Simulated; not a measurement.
**H5PSe2Si: a spread of methods and bases**

How do the results and run time of H5PSe2Si respond when the settings are drawn wide?

Method: the settings change from run to run; program: unnamed code, Gaussian basis.

### Step 1. The molecule

The structure was relaxed beforehand with PBE0-D4 in a triple-zeta def2 set.

SMILES `P[Se][SiH2][SeH]`, 9 atoms, charge 0, spin multiplicity 1.

Atoms are counted from 1 here; the program's logs count them from 0.

Bond lengths: P1–Se2 2.272 Å, P1–H5 1.419 Å, P1–H6 1.419 Å, Se2–Si3 2.278 Å, Si3–Se4 2.272 Å, Si3–H7 1.483 Å, Si3–H8 1.483 Å, Se4–H9 1.469 Å. Angles: Se2–P1–H5 96.6°, Se2–P1–H6 96.6°, H5–P1–H6 93.4°, P1–Se2–Si3 92.9°, Se2–Si3–Se4 108.9°, Se2–Si3–H7 109.0°, Se2–Si3–H8 112.0°, Se4–Si3–H7 112.2°, Se4–Si3–H8 104.7°, H7–Si3–H8 110.0°, Si3–Se4–H9 92.7°.

### Step 2. RPBE/def2-SVP

Options: unrestricted orbitals, coordinates scaled by 0.92, a grid of angular degree 23, D3(BJ) dispersion.

Input file in.yaml:

```yaml
crystal:
  periodic: [false, false, false]
  atoms:
    - {symbol: P, position_ang: [-1.477768, 1.167379, 0.873989]}
    - {symbol: Se, position_ang: [0.170292, -0.076123, 1.202102]}
    - {symbol: Si, position_ang: [0.275038, -0.646413, -0.812152]}
    - {symbol: Se, position_ang: [2.044602, -1.714312, -1.122928]}
    - {symbol: H, position_ang: [-2.198548, 0.727153, 1.869351]}
    - {symbol: H, position_ang: [-1.030975, 2.191329, 1.549598]}
    - {symbol: H, position_ang: [0.201389, 0.469687, -1.593098]}
    - {symbol: H, position_ang: [-0.718716, -1.518404, -1.149868]}
    - {symbol: H, position_ang: [2.816108, -0.642799, -0.832910]}
basis:
  gaussian: {orbitals: def2-SVP, final_grid: {core_spheres: 8, valence_spheres: 7, degree: 23}}
magnetization: {spin_polarized: true, initial_magnetization: 0}
hamiltonian: {xc: {name: RPBE}, dispersion: d3bj}
output: {forces: true}
```

Run with:

```
dft run in.yaml --threads 4 --pin off --events-out ev --progress --plain --max-ram 10444MiB
```

Output:

```text
Functional definition: RPBE
  name "RPBE"
  cite "Hammer, Hansen & Nørskov, Phys. Rev. B 59, 7413 (1999) doi:10.1103/PhysRevB.59.7413"
  cite "Perdew, Burke & Ernzerhof, Phys. Rev. Lett. 77, 3865 (1996) doi:10.1103/PhysRevLett.77.3865"
  parameter kappa = 0.804
  parameter beta = 0.06672455060314922
  exchange = rpbe_x(kappa = kappa, mu = beta*pi^2/3)
  correlation = pbe_c(beta = beta)
1385 factors; their error is unknown
mean field evaluation 1: about -147914.7965 eV, gradient 1.5e1 eV
mean field evaluation 2: about -147915.1769 eV, gradient 1.3e1 eV
mean field evaluation 4: about -147916.1963 eV, gradient 6.3e-1 eV
mean field evaluation 8: about -147915.9796 eV, gradient 9.5e-2 eV
mean field evaluation 16: about -147915.9796 eV, gradient 3.9e-5 eV
mean field -147915.97958573 eV, -5435.8119887238 hartree, gradient 3.9e-5 eV, S^2 0.000000; 0 other end points of the search recorded, 0 dependent functions left out
the calculation of the forces begins
reference -147915.97963005 eV, -5435.8119903524 hartree; 51, 51 occupied and 74, 74 virtual orbitals, 1385 factors
Total energy: -147918.39584702 eV, -5435.9007846881 hartree
Atom 0 at    -1.477768     1.167379     0.873989 Å, force    -2.055232     0.562359    -4.860417 eV/Å
Atom 1 at     0.170292    -0.076123     1.202102 Å, force     2.880382    -1.270092     4.102961 eV/Å
Atom 2 at     0.275038    -0.646413    -0.812152 Å, force    -0.549147     0.326215    -0.427654 eV/Å
Atom 3 at     2.044602    -1.714312    -1.122928 Å, force     1.166946    -5.004277    -1.392464 eV/Å
Atom 4 at    -2.198548     0.727153     1.869351 Å, force    -2.188874    -1.170256     2.696101 eV/Å
Atom 5 at    -1.030975     2.191329     1.549598 Å, force     1.125319     2.996860     1.787224 eV/Å
Atom 6 at     0.201389     0.469687    -1.593098 Å, force    -0.233659     2.644098    -1.868112 eV/Å
Atom 7 at    -0.718716    -1.518404    -1.149868 Å, force    -2.366334    -2.054659    -0.858097 eV/Å
Atom 8 at     2.816108    -0.642799    -0.832910 Å, force     2.220598     2.969753     0.820457 eV/Å
Dipole moment:    -0.040211     0.216743     0.126565 e Å
```

Wall time 4.3 s (4 threads, shared host).

Largest force 5.324 eV/Å, dipole 1.22 D, ⟨S²⟩ 0.000.

### Step 3. B3LYP5/def2-TZVPP

Set apart from the defaults: the search for lower states set to light.

Input file in.yaml:

```yaml
crystal:
  periodic: [false, false, false]
  atoms:
    - {symbol: P, position_ang: [-1.606270, 1.268891, 0.949988]}
    - {symbol: Se, position_ang: [0.185100, -0.082743, 1.306632]}
    - {symbol: Si, position_ang: [0.298954, -0.702623, -0.882774]}
    - {symbol: Se, position_ang: [2.222393, -1.863383, -1.220574]}
    - {symbol: H, position_ang: [-2.389727, 0.790384, 2.031903]}
    - {symbol: H, position_ang: [-1.120625, 2.381879, 1.684346]}
    - {symbol: H, position_ang: [0.218901, 0.510530, -1.731628]}
    - {symbol: H, position_ang: [-0.781213, -1.650439, -1.249857]}
    - {symbol: H, position_ang: [3.060987, -0.698695, -0.905337]}
basis:
  gaussian: {orbitals: def2-TZVPP}
hamiltonian: {xc: {name: B3LYP5}}
scf: {lower_state_search: light}
```

Launched as before.

Output:

```text
Functional definition: B3LYP5
  name "B3LYP5"
  cite "Stephens, Devlin, Chabalowski & Frisch, J. Phys. Chem. 98, 11623 (1994) doi:10.1021/j100096a001"
  cite "Becke, Phys. Rev. A 38, 3098 (1988) doi:10.1103/PhysRevA.38.3098"
  cite "Lee, Yang & Parr, Phys. Rev. B 37, 785 (1988) doi:10.1103/PhysRevB.37.785"
  cite "Vosko, Wilk & Nusair, Can. J. Phys. 58, 1200 (1980) doi:10.1139/p80-159"
  parameter a0 = 0.2
  parameter ax = 0.72
  parameter ac = 0.81
  exchange = (1 - a0 - ax)*slater_x + ax*b88_x + a0*exact_x
  correlation = (1 - ac)*vwn5_c + ac*lyp_c
1701 factors; their error is unknown
mean field evaluation 1: about -147940.1361 eV, gradient 1.7e1 eV
mean field evaluation 2: about -147940.6302 eV, gradient 1.1e1 eV
mean field evaluation 4: about -147940.9428 eV, gradient 1.0e0 eV
mean field evaluation 8: about -147941.6009 eV, gradient 4.8e-1 eV
mean field evaluation 16: about -147941.6011 eV, gradient 6.7e-5 eV
mean field -147941.60105800 eV, -5436.7535604628 hartree, gradient 6.7e-5 eV, S^2 0.000000; 0 other end points of the search recorded, 0 dependent functions left out
reference -147941.60134620 eV, -5436.7535710538 hartree; 51, 51 occupied and 199, 199 virtual orbitals, 1701 factors
Total energy: -147941.60134620 eV, -5436.7535710538 hartree
```

Run time: 12 s. Hardware: 4 threads, shared host; peak memory 0.81 GiB.

### Step 4. RPBE/cc-pVTZ-DK

Set apart from the defaults: density fitting with def2-universal-jkfit, D3(BJ) with three-body dispersion.

Changes to in.yaml since step 3:

```diff
@@ -13,4 +13,4 @@
 basis:
-  gaussian: {orbitals: def2-TZVPP}
-hamiltonian: {xc: {name: B3LYP5}}
-scf: {lower_state_search: light}
+  gaussian: {orbitals: cc-pVTZ-DK, fitting: {mean_field: def2-universal-jkfit}}
+hamiltonian: {xc: {name: RPBE}, dispersion: d3bjatm}
+output: {forces: true}
```

Same command.

Output:

```text
Functional definition: RPBE
  name "RPBE"
  cite "Hammer, Hansen & Nørskov, Phys. Rev. B 59, 7413 (1999) doi:10.1103/PhysRevB.59.7413"
  cite "Perdew, Burke & Ernzerhof, Phys. Rev. Lett. 77, 3865 (1996) doi:10.1103/PhysRevLett.77.3865"
  parameter kappa = 0.804
  parameter beta = 0.06672455060314922
  exchange = rpbe_x(kappa = kappa, mu = beta*pi^2/3)
  correlation = pbe_c(beta = beta)
878 factors; integrals over basis functions are off by at most 1.1e0 eV
mean field evaluation 1: about -149523.2769 eV, gradient 2.2e1 eV
mean field evaluation 2: about -149523.4811 eV, gradient 1.9e1 eV
mean field evaluation 4: about -149524.7182 eV, gradient 1.7e0 eV
mean field evaluation 8: about -149524.7209 eV, gradient 4.0e-2 eV
mean field -149524.72093650 eV, -5494.9321429204 hartree, gradient 7.1e-5 eV, S^2 0.000000; 0 other end points of the search recorded, 0 dependent functions left out
the calculation of the forces begins
reference -149524.72098112 eV, -5494.9321445600 hartree; 51, 51 occupied and 173, 173 virtual orbitals, 878 factors
Total energy: -149526.83019553 eV, -5495.0096567599 hartree
Relativity: scalar
Atom 0 at    -1.606270     1.268891     0.949988 Å, force    -0.071446    -0.069603    -0.573039 eV/Å
Atom 1 at     0.185100    -0.082743     1.306632 Å, force     0.214410    -0.120239     0.163787 eV/Å
Atom 2 at     0.298954    -0.702623    -0.882774 Å, force    -0.005925     0.142949     0.134741 eV/Å
Atom 3 at     2.222393    -1.863383    -1.220574 Å, force    -0.051753    -0.294080    -0.026845 eV/Å
Atom 4 at    -2.389727     0.790384     2.031903 Å, force    -0.123009    -0.096987     0.245449 eV/Å
Atom 5 at    -1.120625     2.381879     1.684346 Å, force     0.110535     0.200474     0.181062 eV/Å
Atom 6 at     0.218901     0.510530    -1.731628 Å, force    -0.021505     0.176194    -0.120114 eV/Å
Atom 7 at    -0.781213    -1.650439    -1.249857 Å, force    -0.138900    -0.157022    -0.064610 eV/Å
Atom 8 at     3.060987    -0.698695    -0.905337 Å, force     0.087594     0.218313     0.059570 eV/Å
Dipole moment:    -0.071836     0.178367     0.060037 e Å
```

It took 7.5 s on 4 threads, shared host; peak memory 0.37 GiB.

Largest force 0.582 eV/Å, dipole 0.97 D.

### Step 5. revPBE/6-31G

This run has charge +1, multiplicity 2, high accuracy.

Changes to in.yaml since step 4:

```diff
@@ -13,4 +13,7 @@
 basis:
-  gaussian: {orbitals: cc-pVTZ-DK, fitting: {mean_field: def2-universal-jkfit}}
-hamiltonian: {xc: {name: RPBE}, dispersion: d3bjatm}
+  gaussian: {orbitals: 6-31G}
+total_charge: 1
+magnetization: {spin_polarized: true, initial_magnetization: 1}
+hamiltonian: {xc: {name: revPBE}}
+accuracy: high
 output: {forces: true}
```

The command is unchanged.

Output:

```text
Functional definition: revPBE
  name "revPBE"
  cite "Zhang & Yang, Phys. Rev. Lett. 80, 890 (1998) doi:10.1103/PhysRevLett.80.890"
  cite "Perdew, Burke & Ernzerhof, Phys. Rev. Lett. 77, 3865 (1996) doi:10.1103/PhysRevLett.77.3865"
  parameter kappa = 1.245
  parameter beta = 0.06672455060314922
  exchange = pbe_x(kappa = kappa, mu = beta*pi^2/3)
  correlation = pbe_c(beta = beta)
1868 factors; integrals over basis functions are off by at most 4.7e-8 eV
mean field evaluation 1: about -147899.7257 eV, gradient 1.5e1 eV
mean field evaluation 2: about -147889.7578 eV, gradient 3.8e1 eV
mean field evaluation 4: about -147900.2154 eV, gradient 1.5e1 eV
mean field evaluation 8: about -147901.5919 eV, gradient 8.8e0 eV
mean field evaluation 16: about -147902.4481 eV, gradient 4.6e-4 eV
mean field evaluation 32: about -147902.3048 eV, gradient 2.3e-1 eV
mean field -147902.44814428 eV, -5435.3147174223 hartree, gradient 2.5e-8 eV, S^2 0.751932; 4 other end points of the search recorded, 0 dependent functions left out
the calculation of the forces begins
reference -147902.44814885 eV, -5435.3147175901 hartree; 51, 50 occupied and 43, 44 virtual orbitals, 1868 factors
Total energy: -147902.44814885 eV, -5435.3147175901 hartree
Atom 0 at    -1.606270     1.268891     0.949988 Å, force    -1.429146     1.249388    -0.805293 eV/Å
Atom 1 at     0.185100    -0.082743     1.306632 Å, force     1.444252    -0.521426     1.917848 eV/Å
Atom 2 at     0.298954    -0.702623    -0.882774 Å, force    -1.093782    -0.553482    -1.376086 eV/Å
Atom 3 at     2.222393    -1.863383    -1.220574 Å, force     0.990781    -1.167284    -0.453073 eV/Å
Atom 4 at    -2.389727     0.790384     2.031903 Å, force    -0.578909    -0.420489     0.431982 eV/Å
Atom 5 at    -1.120625     2.381879     1.684346 Å, force     0.238686     0.646568     0.336059 eV/Å
Atom 6 at     0.218901     0.510530    -1.731628 Å, force     0.148768     0.476801    -0.143813 eV/Å
Atom 7 at    -0.781213    -1.650439    -1.249857 Å, force    -0.331720    -0.231040    -0.011088 eV/Å
Atom 8 at     3.060987    -0.698695    -0.905337 Å, force     0.611071     0.520964     0.103464 eV/Å
Dipole moment:    -0.254840     0.391147     0.035318 e Å
```

Run time: 27 s. Hardware: 4 threads, shared host; peak memory 0.33 GiB.

Largest force 2.457 eV/Å, ⟨S²⟩ 0.752.

### Step 6. r2SCANh/6-31G*

Options: density fitting with def2-universal-jkfit.

Changes to in.yaml since step 5:

```diff
@@ -13,7 +13,4 @@
 basis:
-  gaussian: {orbitals: 6-31G}
-total_charge: 1
-magnetization: {spin_polarized: true, initial_magnetization: 1}
-hamiltonian: {xc: {name: revPBE}}
-accuracy: high
+  gaussian: {orbitals: "6-31G*", fitting: {mean_field: def2-universal-jkfit}}
+hamiltonian: {xc: {name: r2SCANh}}
 output: {forces: true}
```

Launched as before.

Output:

```text
Functional definition: r2SCANh
  name "r2SCANh"
  cite "Bursch, Neugebauer, Ehlert & Grimme, J. Chem. Phys. 156, 134105 (2022) doi:10.1063/5.0086040"
  cite "Furness, Kaplan, Ning, Perdew & Sun, J. Phys. Chem. Lett. 11, 8208 (2020) doi:10.1021/acs.jpclett.0c02405"
  cite "Furness, Kaplan, Ning, Perdew & Sun, J. Phys. Chem. Lett. 11, 9248 (2020) doi:10.1021/acs.jpclett.0c03077"
  parent r2scan
  parameter a = 0.1
  parameter k0 = 0.174
  parameter k1 = 0.065
  parameter a1 = 4.9479
  exchange = (1 - a)*r2scan_x(k0 = k0, k1 = k1, a1 = a1) + a*exact_x
  correlation = r2scan_c
878 factors; integrals over basis functions are off by at most 8.5e-2 eV
mean field evaluation 1: about -147928.6027 eV, gradient 1.1e1 eV
mean field evaluation 2: about -147928.8612 eV, gradient 7.2e0 eV
mean field evaluation 4: about -147929.0248 eV, gradient 3.5e-1 eV
mean field evaluation 8: about -147929.0207 eV, gradient 3.2e-2 eV
mean field -147929.02065608 eV, -5436.2912392193 hartree, gradient 5.1e-5 eV, S^2 0.000000; 0 other end points of the search recorded, 0 dependent functions left out
the calculation of the forces begins
reference -147929.02066581 eV, -5436.2912395770 hartree; 51, 51 occupied and 67, 67 virtual orbitals, 878 factors
Total energy: -147929.02066581 eV, -5436.2912395770 hartree
Atom 0 at    -1.606270     1.268891     0.949988 Å, force    -0.141224     0.117551     0.037170 eV/Å
Atom 1 at     0.185100    -0.082743     1.306632 Å, force     0.142419    -0.088046     0.082243 eV/Å
Atom 2 at     0.298954    -0.702623    -0.882774 Å, force     0.001614    -0.065996    -0.049616 eV/Å
Atom 3 at     2.222393    -1.863383    -1.220574 Å, force     0.010282    -0.118497    -0.052369 eV/Å
Atom 4 at    -2.389727     0.790384     2.031903 Å, force    -0.039974     0.015708     0.006720 eV/Å
Atom 5 at    -1.120625     2.381879     1.684346 Å, force    -0.025821     0.040019     0.001558 eV/Å
Atom 6 at     0.218901     0.510530    -1.731628 Å, force    -0.009185     0.014023    -0.022209 eV/Å
Atom 7 at    -0.781213    -1.650439    -1.249857 Å, force    -0.016248     0.007872    -0.022849 eV/Å
Atom 8 at     3.060987    -0.698695    -0.905337 Å, force     0.078136     0.077367     0.019350 eV/Å
Dipole moment:    -0.152957     0.291905     0.061580 e Å
```

Run time: 6.5 s. Hardware: 4 threads, shared host; peak memory 0.31 GiB.

Largest force 0.187 eV/Å, dipole 1.61 D.

(Continued in part 2 of 2.)
